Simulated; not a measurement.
# Ti: response to strain

Ti is deformed so: z strained by -1.5 % at fixed volume. What stress and forces result, by LAPW, PAW and all-electron datasets made for the crystal?

Computed with an electronic-structure code (DFT PBE, scalar-relativistic, unless a step's input says otherwise).

1 further run of the same task is left out (it didn't finish). Runs told in other sessions of the task aren't counted.

### 1 The system as given

The structure is hexagonal, space group P6_3/mmc (No. 194). Conventional cell: a = 2.950 Å, b = 2.950 Å, c = 4.686 Å, α = 90.00°, β = 90.00°, γ = 120.00°. Ti (site symmetry -6m2) is surrounded by 12 Ti at 2.90 to 2.95 Å.

Structure file:

```
CELL_PARAMETERS angstrom
2.95000 0.00000 0.00000
-1.47500 2.55477 0.00000
0.00000 0.00000 4.68600
ATOMIC_POSITIONS crystal
Ti 0.33333 0.66667 0.25000
Ti 0.66667 0.33333 0.75000
```

Atoms are numbered in the order of the input: Ti1, Ti2.

### 2 The deformed structure

Space group P6_3/mmc before, P6_3/mmc after.

### 3 All-electron LAPW

input.yaml reads:

```yaml
crystal:
  lattice:
    - [2.9723749031, 0.0, 0.0]
    - [-1.4861874515, 2.5741521756, 0.0]
    - [0.0, 0.0, 4.61571]
  atoms:
    - { symbol: Ti, position: [0.3333333333, 0.6666666667, 0.25] }
    - { symbol: Ti, position: [0.6666666667, 0.3333333333, 0.75] }
kpoints:
  mp_grid: { grid: [13, 13, 7] }
scf:
  occupations: { method: fermi_dirac, width: 0.08 }
hamiltonian:
  xc: pbe
  pseudopotentials: { kind: all_electron, lapw: { basis_error: 0.0005 } }
output:
  forces: true
  stress: true
  eigenvalues: true
```

Started as:

```bash
$ dft run input.yaml --threads 1 --pin off --max-ram 2048MiB --backend cpu --events-out ev --progress --plain --runs-dir out
```

Output (excerpt; [...] marks lines left out):

```text
LAPW: plane waves up to 7.936 Å⁻¹, error target 5.0e-4 eV per atom; small_component_spin mean_spin; Ti in spheres of 1.438 Å, 12 of its electrons in bands, Dirac shells []
[...]
Pseudopotentials: kind: all_electron
Pseudopotential: Ti, LAPW, valence charge 12, Koelling and Harmon's equation, gaussian nucleus
Functional definition: PBE
[...]
Crystal: 2 atoms, lattice volume = 35.316 Å³
Basis set: ecut = 239.92897147627994 eV, 299 PW (Γ), exchange–correlation at level 2
Bands: 16, of which v1, the nominal top of the filled ones, is band 12 counted from 1 (11 counted from 0)
Symmetry: 24 space group operations
Space group: P63/mmc (ITA 194), of the structure as read, at distance tolerance 3.3e-5 Å
k-points: 84 of 1183
[...]
SCF iter   1: F=—  HF=-46467.048966 eV  |F-HF|=—  |Δ(HF+E_count)|=         —  Δρ=2.62e-2  dr2=1.81e-1  ethr=7.49e-4  ⟨swp⟩=2.6  Hψ=9521  notcnv=0
[...]
the basis was enlarged: its passes take 329.8 KiB over the memory plan, 1 of 1 planned eigensolver slots
[...]
SCF iter   6: F=-46466.678675 eV  HF=-46466.678675 eV  |F-HF|=3.04e-9  |Δ(HF+E_count)|=   1.40e-6  Δρ=5.20e-6  dr2=7.38e-9  ethr=8.91e-9  ⟨swp⟩=2.9  Hψ=4480  notcnv=0
[...]
SCF converged after 6 iterations
Free energy (F): -46466.678675 eV
[...]
E sigma→0 (E₀):  -46466.654514 eV
Entropy (-TS):   -0.048321 eV (-24.161 meV/atom)
Fermi energy:    13.524373 eV
[...]
--- Forces (eV/Å), atoms counted from 1 ---
  atom   1  Ti     0.00000000    -0.00000000     0.00000000
  atom   2  Ti    -0.00000000     0.00000000    -0.00000000
[...]
--- Stress (GPa, compression-positive) ---
       -2.220930      -0.000000       0.000000
       -0.000000      -2.220930       0.000000
        0.000000       0.000000      -0.144302
  P = ⅓ Tr σ = -1.5287 GPa (-15.287 kbar)
--- Band table (eV; the first three rows and the last of 84) ---
  k-point 0: bands = ["-43.3188", "-43.1801", "-19.9164", "-19.3093", "-19.3093", "-19.2153", "-19.2026", "-19.2026", "7.3827", "10.8986", "14.2730", "14.2730", "14.4317", "14.5314", "14.7939", "14.7939"]
[...]
```

Run time: 11 s. Hardware: 1 thread of Arm Neoverse V1, shared host; peak memory 0.34 GiB.

Read from it: pressure -1.53 GPa; no gap.

### 4 PAW with frozen cores

input.yaml: that of step 3 with these lines changed.

```diff
@@ -14,3 +14,3 @@
   xc: pbe
-  pseudopotentials: { kind: all_electron, lapw: { basis_error: 0.0005 } }
+  pseudopotentials: { kind: paw }
 output:
@@ -19 +19,2 @@
   eigenvalues: true
+  efg: { contact_densities: true }
```

Started as:

```bash
$ dft run input.yaml --threads 1 --pin off --max-ram 2048MiB --backend cpu --events-out ev --progress --plain --runs-dir out
```

Output (excerpt; [...] marks lines left out):

```text
[...]
Pseudopotentials: kind: paw
Pseudopotential: Ti, paw, valence charge 12, recommended cutoff 420 eV (normal)
[... 1 set-up line as earlier in the session ...]
[...]
Crystal: 2 atoms, lattice volume = 35.316 Å³
Basis set: ecut = 420 eV, 687 PW (Γ), exchange–correlation on 40×40×64 points (8 copies of the dense FFT grid, shifted against one another)
Bands: 16, of which v1, the nominal top of the filled ones, is band 12 counted from 1 (11 counted from 0)
[... 2 set-up lines as earlier in the session ...]
k-points: 84 of 1183
[...]
SCF iter   1: F=—  HF=-4999.351387 eV  |F-HF|=—  |Δ(HF+E_count)|=         —  Δρ=4.87e-3  dr2=4.34e-3  ethr=1.77e-3  ⟨swp⟩=3.8  Hψ=5466  notcnv=0
[...]
  atom   1  Ti     0.00000000     0.00000000    -0.00000000
  atom   2  Ti     0.00000000    -0.00000000     0.00000000
[...]
--- Stress (GPa, compression-positive) ---
       -2.208895      -0.000000       0.000000
       -0.000000      -2.208895       0.000000
        0.000000       0.000000      -0.136685
  P = ⅓ Tr σ = -1.5182 GPa (-15.182 kbar)
--- PAW observables at the nuclei: V_zz in 10²¹ V/m², potentials from the cell's mean, atoms counted from 1 ---
  atom   1  Ti V_zz =    +2.255348   η = 0.0000   by run symmetry: allowed
            electrostatic potential = -2530.909791 V   contact ρ = 56791.445166 e/Å³
  atom   2  Ti V_zz =    +2.255348   η = 0.0000   by run symmetry: allowed
            electrostatic potential = -2530.909791 V   contact ρ = 56791.445166 e/Å³
--- Band table (eV; the first three rows and the last of 84) ---
  k-point 0: bands = ["-43.7232", "-43.5844", "-20.3214", "-19.7129", "-19.7129", "-19.6199", "-19.6062", "-19.6062", "6.9759", "10.4925", "13.8669", "13.8669", "14.0264", "14.1247", "14.3879", "14.3879"]
[...]
```

Wall time 3.2 s (1 thread of Arm Neoverse V1, shared host); peak memory 0.34 GiB.

Read from it: pressure -1.52 GPa; no gap; Vzz Ti1 2.26 (η = 0.00) (10²¹ V/m²).

### 5 All-electron PAW on datasets made for the crystal

input.yaml: that of step 4 with these lines changed.

```diff
@@ -14,3 +14,3 @@
   xc: pbe
-  pseudopotentials: { kind: paw }
+  pseudopotentials: { kind: all_electron, datasets: crystal }
 output:
```

Started as:

```bash
$ dft run input.yaml --threads 1 --pin off --max-ram 2048MiB --backend cpu --events-out ev --progress --plain --runs-dir out
```

Output (excerpt; [...] marks lines left out):

```text
[...]
band count auto-derived: 13 (N_el = 8.0; filled up to band 4; 8 by the electrons, moments and atoms)
[...]
[... 1 set-up line as earlier in the session ...]
Pseudopotential: Ti, paw, valence charge 12, recommended cutoff 260 eV (normal), Koelling and Harmon's equation, gaussian nucleus
[... 1 set-up line as earlier in the session ...]
[...]
Crystal: 2 atoms, lattice volume = 35.316 Å³
Basis set: ecut = 260 eV, 313 PW (Γ), exchange–correlation on 32×32×50 points (8 copies of the dense FFT grid, shifted against one another)
Bands: 13, of which v1, the nominal top of the filled ones, is band 4 counted from 1 (3 counted from 0)
[... 2 set-up lines as earlier in the session ...]
k-points: 84 of 1183
[...]
SCF iter   1: F=—  HF=-46467.167382 eV  |F-HF|=—  |Δ(HF+E_count)|=         —  Δρ=6.18e-2  dr2=1.41e0  ethr=1.76e-2  ⟨swp⟩=2.1  Hψ=6760  notcnv=0
[...]
  atom   1  Ti     0.00000000     0.00000000     0.00000000
  atom   2  Ti    -0.00000000    -0.00000000    -0.00000000
[...]
--- Stress (GPa, compression-positive) ---
       -2.221128       0.000000       0.000000
        0.000000      -2.221128       0.000000
        0.000000       0.000000      -0.143883
  P = ⅓ Tr σ = -1.5287 GPa (-15.287 kbar)
  It holds what live shells' own plane waves past their cutoff add
--- PAW observables at the nuclei: V_zz in 10²¹ V/m², potentials from the cell's mean, atoms counted from 1 ---
  atom   1  Ti V_zz =    +2.208382   η = 0.0000   by run symmetry: allowed
            electrostatic potential = -2530.829633 V   contact ρ = 56838.845052 e/Å³
  atom   2  Ti V_zz =    +2.208382   η = 0.0000   by run symmetry: allowed
            electrostatic potential = -2530.829633 V   contact ρ = 56838.845052 e/Å³
--- Band table (eV; the first three rows and the last of 84) ---
  k-point 0: bands = ["7.3827", "10.8987", "14.2730", "14.2730", "14.4318", "14.5315", "14.7939", "14.7939", "15.0381", "15.0381", "16.6261"]
[...]
```

Run time: 7 s. Hardware: 1 thread of Arm Neoverse V1, shared host; peak memory 0.39 GiB.

Result: pressure -1.53 GPa; no gap; Vzz Ti1 2.21 (η = 0.00) (10²¹ V/m²).

### 6 Side by side

Stress (GPa, compression positive):

```csv
method,xx,yy,zz,yz,xz,xy
LAPW,-2.22,-2.22,-0.14,0.00,0.00,0.00
PAW,-2.21,-2.21,-0.14,0.00,0.00,0.00
crystal datasets,-2.22,-2.22,-0.14,0.00,0.00,0.00
```

| method | pressure (GPa) | Vzz Ti1 (10²¹ V/m²) | SCF cycles, by the record's count | time |
| --- | --- | --- | --- | --- |
| LAPW | -1.53 | – | 6 | 11 s |
| PAW | -1.52 | 2.26 | 6 | 3.2 s |
| crystal datasets | -1.53 | 2.21 | 7 | 7 s |

### 7 Outcome

| quantity | value |
| --- | --- |
| pressure | LAPW -1.53, PAW -1.52, crystal datasets -1.53 GPa |
| largest shear or deviatoric stress (LAPW) | 1.38 GPa |

What this shows: The largest part of the stress beyond the pressure is 1.38 GPa in size, in the zz component; the atoms are carried along and not relaxed. No run of the undeformed cell stands beside it, so pressure and stress hold what the given cell had before the change, as far as its symmetry allows. PAW: stress within 0.02 GPa of LAPW. Crystal datasets: stress within 0.01 GPa of LAPW.
